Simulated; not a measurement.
**RuCH₂+ (sextet): trial inputs and their diagnosis**

3 inputs are run for RuCH₂+ (sextet) as typed; the log has to tell whether the result can be used and what must change.

The runs use an electronic-structure code, Gaussian basis; the settings change from run to run.

19 further runs of the same task are left out: 8 that didn't finish, 11 set aside as unsound or not needed.

## Step 1: What is computed

The geometry is a PBE0/def2-TZVP stationary point (not a proven minimum) of the parent state, kept for this charge and spin. No spin-orbit coupling is included. Elements past krypton take def2 core potentials.

4 atoms, charge 1, spin multiplicity 6.

Atoms are counted from 1 here; the program's logs count them from 0.

Bond lengths: Ru1–C2 1.837 Å, C2–H3 1.095 Å, C2–H4 1.095 Å. Angles: Ru1–C2–H3 121.9°, Ru1–C2–H4 121.9°, H3–C2–H4 116.3°.

## Step 2: Try 1

The input, in.yaml:

```yaml
crystal:
  periodic: [false, false, false]
  atoms:
    - {symbol: Ru, position_ang: [0.000000, 0.000000, 0.234043]}
    - {symbol: C, position_ang: [0.000000, 0.000000, -1.603363]}
    - {symbol: H, position_ang: [0.000000, -0.930204, -2.181314]}
    - {symbol: H, position_ang: [0.000000, 0.930204, -2.181314]}
basis:
  gaussian: {orbitals: def2-SVP}
total_charge: 1
magnetization: {spin_polarized: false, initial_magnetization: 5}
correlation: {active_space: {window: {electrons: 7, orbitals: 7}, places: [1, 2]}}
```

On the command line:

```console
$ dft run in.yaml --threads 1 --pin off --events-out ev --progress --plain --max-ram 2393MiB
```

What it wrote:

```text
Error: invalid value for `correlation.active_space`: name one of window, places and ras
```

It took 0.04 s on 1 thread of AMD EPYC, shared host.

Diagnosis: The run was refused. The active space is defined twice. To mend it, keep one definition.

## Step 3: Try 2

The input, in.yaml:

```yaml
crystal:
  periodic: [false, false, false]
  atoms:
    - {symbol: Ru, position_ang: [0.000000, 0.000000, 0.234043]}
    - {symbol: C, position_ang: [0.000000, 0.000000, -1.603363]}
    - {symbol: H, position_ang: [0.000000, -0.930204, -2.181314]}
    - {symbol: H, position_ang: [0.000000, 0.930204, -2.181314]}
basis:
  gaussian: {orbitals: def2-SVP}
total_charge: 1
magnetization: {spin_polarized: false, initial_magnetization: 5}
correlation: {active_space: {ras: {orbitals: [4, 5, 41], electrons: 33, max_holes: 2, max_particles: 2}, fixed_orbitals: true}}
scf: {lower_state_search: off}
output: {forces: true}
```

Launched as before.

What it wrote:

```text
Functional definition: HF
  name "HF"
  cite "Fock, Z. Phys. 61, 126 (1930) doi:10.1007/BF01340294"
  parent pbe
  exchange = exact_x
  correlation = 0
these checks for a lower state are left out or cut short: starts, cluster_reference, orbital_swaps, neighbouring_geometries, increment
586 factors; integrals over basis functions are off by at most 1.1e-3 eV
mean field evaluation 1: about -3608.8021 eV, gradient 3.2e1 eV
mean field evaluation 2: about -3608.9449 eV, gradient 3.2e1 eV
mean field evaluation 4: about -3612.4085 eV, gradient 5.2e0 eV
mean field evaluation 8: about -3612.5934 eV, gradient 6.5e-1 eV
mean field evaluation 16: about -3612.6028 eV, gradient 1.8e-6 eV
mean field -3612.60276499 eV, -132.7607029033 hartree, gradient 1.8e-6 eV, S^2 8.750000; 0 other end points of the search recorded, 0 dependent functions left out
reference -3612.60276499 eV, -132.7607029033 hartree; 14, 9 occupied and 41, 46 virtual orbitals, 586 factors
Error: 33 electrons in 50 orbitals form no window around the highest filled level of the reference
```

Wall time 2.4 s (1 thread of AMD EPYC, shared host).

Diagnosis: The run stopped with an error. The electron count of the restricted space is wrong. Cure: count the correlated electrons again.

## Step 4: Try 3

The input, in.yaml:

```yaml
crystal:
  periodic: [false, false, false]
  atoms:
    - {symbol: Ru, position_ang: [0.000000, 0.000000, 0.234043]}
    - {symbol: C, position_ang: [0.000000, 0.000000, -1.603363]}
    - {symbol: H, position_ang: [0.000000, -0.930204, -2.181314]}
    - {symbol: H, position_ang: [0.000000, 0.930204, -2.181314]}
basis:
  gaussian: {orbitals: def2-mTZVP, point_charges: [{charge: 0.50, position_ang: [4.102, 0.682, 0.019]}]}
total_charge: 1
magnetization: {spin_polarized: false, initial_magnetization: 5}
correlation: {method: sc_nevpt2, electrons: outside_noble_gas, active_space: {window: {electrons: 19, orbitals: 14}}}
```

Launched as before.

What it wrote:

```text
Functional definition: HF
  name "HF"
  cite "Fock, Z. Phys. 61, 126 (1930) doi:10.1007/BF01340294"
  parent pbe
  exchange = exact_x
  correlation = 0
620 factors; integrals over basis functions are off by at most 1.1e-3 eV
mean field evaluation 1: about -3608.4418 eV, gradient 3.4e1 eV
mean field evaluation 2: about -3608.6193 eV, gradient 3.4e1 eV
mean field evaluation 4: about -3612.2834 eV, gradient 6.7e0 eV
mean field evaluation 8: about -3612.5211 eV, gradient 7.2e-1 eV
mean field evaluation 16: about -3612.5325 eV, gradient 2.9e-6 eV
mean field evaluation 32: about -3612.4623 eV, gradient 7.8e-1 eV
mean field evaluation 64: about -3610.2477 eV, gradient 5.2e0 eV
mean field evaluation 96: about -3609.7257 eV, gradient 3.0e1 eV
mean field -3612.53250758 eV, -132.7581209909 hartree, gradient 3.0e-6 eV, S^2 8.750000; 12 other end points of the search recorded, 0 dependent functions left out
reference -3612.53250758 eV, -132.7581209909 hartree; 14, 9 occupied and 44, 49 virtual orbitals, 620 factors
```

Run time: 99 s. Hardware: 1 thread of AMD EPYC, shared host.

Diagnosis: The run was cut at its time limit. The job is too large for the time given. Cure: a smaller basis or space, or a lower level; a longer limit helps only where the log shows it near its end.

## Step 5: Summary

```
try                     level                  ended                                                cause    time
  1      CASSCF(7,7)/def2-SVP                refused                    the active space is defined twice  0.04 s
  2             CISD/def2-SVP    stopped by an error  the electron count of the restricted space is wrong   2.4 s
  3  NEVPT2(19,14)/def2-mTZVP  cut at its time limit              the job is too large for the time given    99 s
```

1 refused, 1 stopped by an error, 1 cut at its time limit.
